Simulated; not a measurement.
**CH₂BBrO₃: a spread of methods and bases**

Aim: run CH₂BBrO₃ under a spread of inputs, and see what each costs and gives.

Program: an electronic-structure code, Gaussian basis. Level of theory: the settings change from run to run. These are calculated values, not measurements.

**1. The relaxed structure**

An earlier PBE0-D4 in a triple-zeta def2 set relaxation fixed the geometry.

SMILES `OB1OC(Br)O1`, 8 atoms, charge 0, spin multiplicity 1.

Atoms are counted from 1 here; the program's logs count them from 0.

Bond lengths: O1–B2 1.333 Å, O1–H7 0.960 Å, B2–O3 1.392 Å, B2–O6 1.397 Å, O3–C4 1.404 Å, C4–Br5 1.936 Å, C4–O6 1.408 Å, C4–H8 1.089 Å. Angles: B2–O1–H7 114.3°, O1–B2–O3 129.8°, O1–B2–O6 133.1°, O3–B2–O6 97.1°, B2–O3–C4 83.6°, O3–C4–Br5 113.2°, O3–C4–O6 96.0°, O3–C4–H8 113.9°, Br5–C4–O6 113.0°, Br5–C4–H8 107.0°, O6–C4–H8 113.8°, B2–O6–C4 83.3°.

As a file:

```xyz
8

O    -0.78155   -1.87432   -0.58164
B    -0.24888   -0.69203   -0.27102
O     1.02823   -0.19743   -0.51786
C     0.52845    0.96136    0.09818
Br    1.48813    1.44105    1.70917
O    -0.75675    0.44772    0.35671
H    -1.69429   -1.98268   -0.30350
H     0.52875    1.83902   -0.54575
```

**2. wB97M-V/pcseg-2**

Set apart from the defaults: atoms shaken by 0.08 Å, a grid of angular degree 47, a point charge of 2.00 e beside it.

Contents of in.yaml:

```yaml
crystal:
  periodic: [false, false, false]
  atoms:
    - {symbol: O, position_ang: [-0.841049, -1.843368, -0.672728]}
    - {symbol: B, position_ang: [-0.241719, -0.670195, -0.275964]}
    - {symbol: O, position_ang: [1.085247, -0.096821, -0.400896]}
    - {symbol: C, position_ang: [0.435475, 0.878516, 0.195420]}
    - {symbol: Br, position_ang: [1.546367, 1.372477, 1.649616]}
    - {symbol: O, position_ang: [-0.766470, 0.625612, 0.421424]}
    - {symbol: H, position_ang: [-1.721858, -2.004280, -0.435291]}
    - {symbol: H, position_ang: [0.444212, 1.969858, -0.614434]}
basis:
  gaussian: {orbitals: pcseg-2, final_grid: {core_spheres: 20, valence_spheres: 16, degree: 47}, point_charges: [{charge: 2.00, position_ang: [4.578, -0.482, 0.298]}]}
hamiltonian: {xc: {name: wB97M-V}}
output: {forces: true}
```

On the command line:

```sh
$ dft run in.yaml --threads 4 --pin off --events-out ev --progress --plain --max-ram 10444MiB
```

Log, shortened:

```text
Functional definition: wB97M-V
  name "wB97M-V"
  cite "Mardirossian & Head-Gordon, J. Chem. Phys. 144, 214110 (2016) doi:10.1063/1.4952647"
  cite "Becke, J. Chem. Phys. 107, 8554 (1997) doi:10.1063/1.475007"
  cite "Vydrov & Van Voorhis, J. Chem. Phys. 133, 244103 (2010) doi:10.1063/1.3521275"
  # Of w^i u^j: cxij and so on, Table III.
[...]
  gx(w, u) = 1 - cx + cx01*u + cx10*w
  gss(w, u) = css00 + css04*u^4 + css10*w + css20*w^2 + css43*w^4*u^3
  gos(w, u) = cos00 + cos10*w + (cos20 + cos21*u)*w^2 + (cos60 + cos61*u)*w^6
[...]
      + integral(e_c_pw_mod_opposite_spin*gos(b97_w_opposite, b97_u_opposite)) + vv10(b, c)
1281 factors; their error is unknown
265 factors; integrals over basis functions are off by at most 1.7e-5 eV
[...]
mean field -77933.37226771 eV, -2863.9986057015 hartree, gradient 7.0e-5 eV, S^2 0.000000; 0 other end points of the search recorded, 0 dependent functions left out
[...]
reference -77933.37232283 eV, -2863.9986077270 hartree; 36, 36 occupied and 185, 185 virtual orbitals, 1281 factors
Total energy: -77933.37232283 eV, -2863.9986077270 hartree
Atom 0 at    -0.841049    -1.843368    -0.672728 Å, force     3.957994     2.990505     0.284835 eV/Å
Atom 1 at    -0.241719    -0.670195    -0.275964 Å, force    -2.544456    -1.545647    -0.321657 eV/Å
Atom 2 at     1.085247    -0.096821    -0.400896 Å, force    -1.283812    -5.106475    -1.657186 eV/Å
Atom 3 at     0.435475     0.878516     0.195420 Å, force     4.094694    11.794363    -3.095494 eV/Å
Atom 4 at     1.546367     1.372477     1.649616 Å, force     1.602359     0.499784     1.990325 eV/Å
Atom 5 at    -0.766470     0.625612     0.421424 Å, force    -3.139805    -5.932393    -0.384004 eV/Å
Atom 6 at    -1.721858    -2.004280    -0.435291 Å, force    -2.127773    -0.232718     0.576028 eV/Å
Atom 7 at     0.444212     1.969858    -0.614434 Å, force     0.408828    -2.908892     2.406155 eV/Å
Dipole moment:    -1.332482    -0.292493    -0.271960 e Å
```

Wall time 7.5 s (4 threads of Arm Neoverse V2, shared host); peak memory 0.77 GiB.

Largest force 12.863 eV/Å, dipole 6.68 D.

**3. revPBE0/def2-TZVPD**

This run has density fitting with def2-universal-jkfit, D4 dispersion.

Contents of in.yaml:

```yaml
crystal:
  periodic: [false, false, false]
  atoms:
    - {symbol: O, position_ang: [-0.781551, -1.874320, -0.581637]}
    - {symbol: B, position_ang: [-0.248880, -0.692029, -0.271015]}
    - {symbol: O, position_ang: [1.028232, -0.197430, -0.517863]}
    - {symbol: C, position_ang: [0.528449, 0.961364, 0.098177]}
    - {symbol: Br, position_ang: [1.488134, 1.441054, 1.709172]}
    - {symbol: O, position_ang: [-0.756746, 0.447723, 0.356713]}
    - {symbol: H, position_ang: [-1.694292, -1.982682, -0.303501]}
    - {symbol: H, position_ang: [0.528755, 1.839019, -0.545745]}
basis:
  gaussian: {orbitals: def2-TZVPD, fitting: {mean_field: def2-universal-jkfit}}
hamiltonian: {xc: {name: revPBE0}, dispersion: d4}
output: {forces: true}
```

The command is unchanged.

Log, shortened:

```text
Functional definition: revPBE0
  name "revPBE0"
  cite "Zhang & Yang, Phys. Rev. Lett. 80, 890 (1998) doi:10.1103/PhysRevLett.80.890"
  cite "Adamo & Barone, J. Chem. Phys. 110, 6158 (1999) doi:10.1063/1.478522"
  cite "Perdew, Burke & Ernzerhof, Phys. Rev. Lett. 77, 3865 (1996) doi:10.1103/PhysRevLett.77.3865"
[...]
683 factors; integrals over basis functions are off by at most 8.8e-1 eV
[...]
mean field -77930.97471217 eV, -2863.9104971604 hartree, gradient 3.7e-5 eV, S^2 0.000000; 0 other end points of the search recorded, 0 dependent functions left out
[...]
reference -77930.97477394 eV, -2863.9104994305 hartree; 36, 36 occupied and 233, 233 virtual orbitals, 683 factors
Total energy: -77931.41869208 eV, -2863.9268131210 hartree
Atom 0 at    -0.781551    -1.874320    -0.581637 Å, force    -0.072901    -0.182113    -0.047408 eV/Å
Atom 1 at    -0.248880    -0.692029    -0.271015 Å, force    -0.002650     0.040320     0.018024 eV/Å
Atom 2 at     1.028232    -0.197430    -0.517863 Å, force     0.192187    -0.077867    -0.097564 eV/Å
Atom 3 at     0.528449     0.961364     0.098177 Å, force     0.020194     0.130137    -0.034825 eV/Å
Atom 4 at     1.488134     1.441054     1.709172 Å, force     0.047271     0.022217     0.077625 eV/Å
Atom 5 at    -0.756746     0.447723     0.356713 Å, force    -0.183582     0.064554     0.088848 eV/Å
Atom 6 at    -1.694292    -1.982682    -0.303501 Å, force    -0.001222    -0.001314    -0.000553 eV/Å
Atom 7 at     0.528755     1.839019    -0.545745 Å, force     0.000704     0.004066    -0.004147 eV/Å
Dipole moment:    -0.438996    -0.056128    -0.154230 e Å
```

Run time: 3.1 s. Hardware: 4 threads of Arm Neoverse V2, shared host; peak memory 0.52 GiB.

Largest force 0.229 eV/Å, dipole 2.25 D.

**4. rPW86-PBE/pcseg-2**

Options: unrestricted orbitals, rVV10 dispersion, relativity set to scalar, high accuracy.

in.yaml: that of step 3 with these lines changed.

```diff
@@ -12,4 +12,6 @@
 basis:
-  gaussian: {orbitals: def2-TZVPD, fitting: {mean_field: def2-universal-jkfit}}
-hamiltonian: {xc: {name: revPBE0}, dispersion: d4}
+  gaussian: {orbitals: pcseg-2}
+magnetization: {spin_polarized: true, initial_magnetization: 0}
+hamiltonian: {xc: {name: rPW86-PBE}, dispersion: rvv10, pseudopotentials: {relativity: scalar}}
+accuracy: high
 output: {forces: true}
```

The command is unchanged.

Log, shortened:

```text
Functional definition: rPW86-PBE+rVV10
  name "rPW86-PBE+rVV10"
  cite "Murray, Lee & Langreth, J. Chem. Theory Comput. 5, 2754 (2009) doi:10.1021/ct900365q"
  cite "Perdew, Burke & Ernzerhof, Phys. Rev. Lett. 77, 3865 (1996) doi:10.1103/PhysRevLett.77.3865"
  cite "Vydrov & Van Voorhis, J. Chem. Phys. 133, 244103 (2010) doi:10.1063/1.3521275"
  cite "Sabatini, Gorni & de Gironcoli, Phys. Rev. B 87, 041108(R) (2013) doi:10.1103/PhysRevB.87.041108"
  parent "pbe"
[...]
3903 factors; integrals over basis functions are off by at most 6.2e-9 eV
[...]
mean field -78651.77384870 eV, -2890.3993768526 hartree, gradient 5.2e-8 eV, S^2 0.000000; 0 other end points of the search recorded, 0 dependent functions left out
[...]
reference -78651.77386240 eV, -2890.3993773561 hartree; 36, 36 occupied and 185, 185 virtual orbitals, 3903 factors
Total energy: -78651.77386240 eV, -2890.3993773561 hartree
Relativity: scalar
Atom 0 at    -0.781551    -1.874320    -0.581637 Å, force     0.162080    -0.441587    -0.245904 eV/Å
Atom 1 at    -0.248880    -0.692029    -0.271015 Å, force    -0.121853    -0.228824    -0.016367 eV/Å
Atom 2 at     1.028232    -0.197430    -0.517863 Å, force     0.845170    -0.491009    -0.505247 eV/Å
Atom 3 at     0.528449     0.961364     0.098177 Å, force     0.192165     0.774011    -0.181491 eV/Å
Atom 4 at     1.488134     1.441054     1.709172 Å, force     0.308765     0.164327     0.508081 eV/Å
Atom 5 at    -0.756746     0.447723     0.356713 Å, force    -0.995312     0.196483     0.405969 eV/Å
Atom 6 at    -1.694292    -1.982682    -0.303501 Å, force    -0.393580    -0.074965     0.106845 eV/Å
Atom 7 at     0.528755     1.839019    -0.545745 Å, force     0.002564     0.101566    -0.071885 eV/Å
Dipole moment:    -0.432463    -0.048854    -0.137740 e Å
```

Run time: 42 s. Hardware: 4 threads of Arm Neoverse V2, shared host; peak memory 1.7 GiB.

Largest force 1.100 eV/Å, dipole 2.19 D, ⟨S²⟩ 0.000.

**5. wB97X-V/def2-SVPD**

Options: a point charge of -1.00 e beside it, the search for lower states set to off.

in.yaml: that of step 4 with these lines changed.

```diff
@@ -12,6 +12,4 @@
 basis:
-  gaussian: {orbitals: pcseg-2}
-magnetization: {spin_polarized: true, initial_magnetization: 0}
-hamiltonian: {xc: {name: rPW86-PBE}, dispersion: rvv10, pseudopotentials: {relativity: scalar}}
-accuracy: high
-output: {forces: true}
+  gaussian: {orbitals: def2-SVPD, point_charges: [{charge: -1.00, position_ang: [6.188, 0.328, 0.311]}]}
+hamiltonian: {xc: {name: wB97X-V}}
+scf: {lower_state_search: off}
```

Same command.

Log, shortened:

```text
Functional definition: wB97X-V
  name "wB97X-V"
  cite "Mardirossian & Head-Gordon, Phys. Chem. Chem. Phys. 16, 9904 (2014) doi:10.1039/C3CP54374A"
  cite "Becke, J. Chem. Phys. 107, 8554 (1997) doi:10.1063/1.475007"
  cite "Vydrov & Van Voorhis, J. Chem. Phys. 133, 244103 (2010) doi:10.1063/1.3521275"
[...]
      + integral(e_c_pw_opposite_spin*poly(b97_u_opposite, cos0, cos1)) + vv10(b, c)
[...]
1476 factors; their error is unknown
468 factors; integrals over basis functions are off by at most 2.1e-5 eV
[...]
mean field -77913.54843853 eV, -2863.2700934159 hartree, gradient 8.8e-6 eV, S^2 0.000000; 0 other end points of the search recorded, 0 dependent functions left out
reference -77913.54843569 eV, -2863.2700933116 hartree; 36, 36 occupied and 130, 130 virtual orbitals, 1476 factors
Total energy: -77913.54843569 eV, -2863.2700933116 hartree
Checks for a lower state left out: stability, starts, cluster_reference, orbital_swaps, neighbouring_geometries, increment
```

It took 3 s on 4 threads of Arm Neoverse V2, shared host; peak memory 0.49 GiB.

**6. wB97/aug-cc-pVDZ**

Set apart from the defaults: unrestricted orbitals, a grid of angular degree 11.

in.yaml: that of step 5 with these lines changed.

```diff
@@ -12,4 +12,4 @@
 basis:
-  gaussian: {orbitals: def2-SVPD, point_charges: [{charge: -1.00, position_ang: [6.188, 0.328, 0.311]}]}
-hamiltonian: {xc: {name: wB97X-V}}
-scf: {lower_state_search: off}
+  gaussian: {orbitals: aug-cc-pVDZ, final_grid: {core_spheres: 5, valence_spheres: 4, degree: 11}}
+magnetization: {spin_polarized: true, initial_magnetization: 0}
+hamiltonian: {xc: {name: wB97}}
```

The command is unchanged.

Log, shortened:

```text
Functional definition: wB97
  name "wB97"
  cite "Chai & Head-Gordon, J. Chem. Phys. 128, 084106 (2008) doi:10.1063/1.2834918"
  cite "Becke, J. Chem. Phys. 107, 8554 (1997) doi:10.1063/1.475007"
[...]
  # The coefficients of nought are those of the uniform gas.
[...]
      + integral(e_c_pw_opposite_spin*poly(b97_u_opposite, 1, cos1, cos2, cos3, cos4))
1499 factors; their error is unknown
698 factors; integrals over basis functions are off by at most 2.6e-5 eV
[...]
mean field -77939.40641118 eV, -2864.2203563836 hartree, gradient 5.4e-5 eV, S^2 0.000000; 0 other end points of the search recorded, 0 dependent functions left out
reference -77939.40639767 eV, -2864.2203558873 hartree; 36, 36 occupied and 133, 133 virtual orbitals, 1499 factors
Total energy: -77939.40639767 eV, -2864.2203558873 hartree
```

It took 2.6 s on 4 threads of Arm Neoverse V2, shared host; peak memory 0.51 GiB.

⟨S²⟩ 0.000.

(Continued in part 2 of 2.)
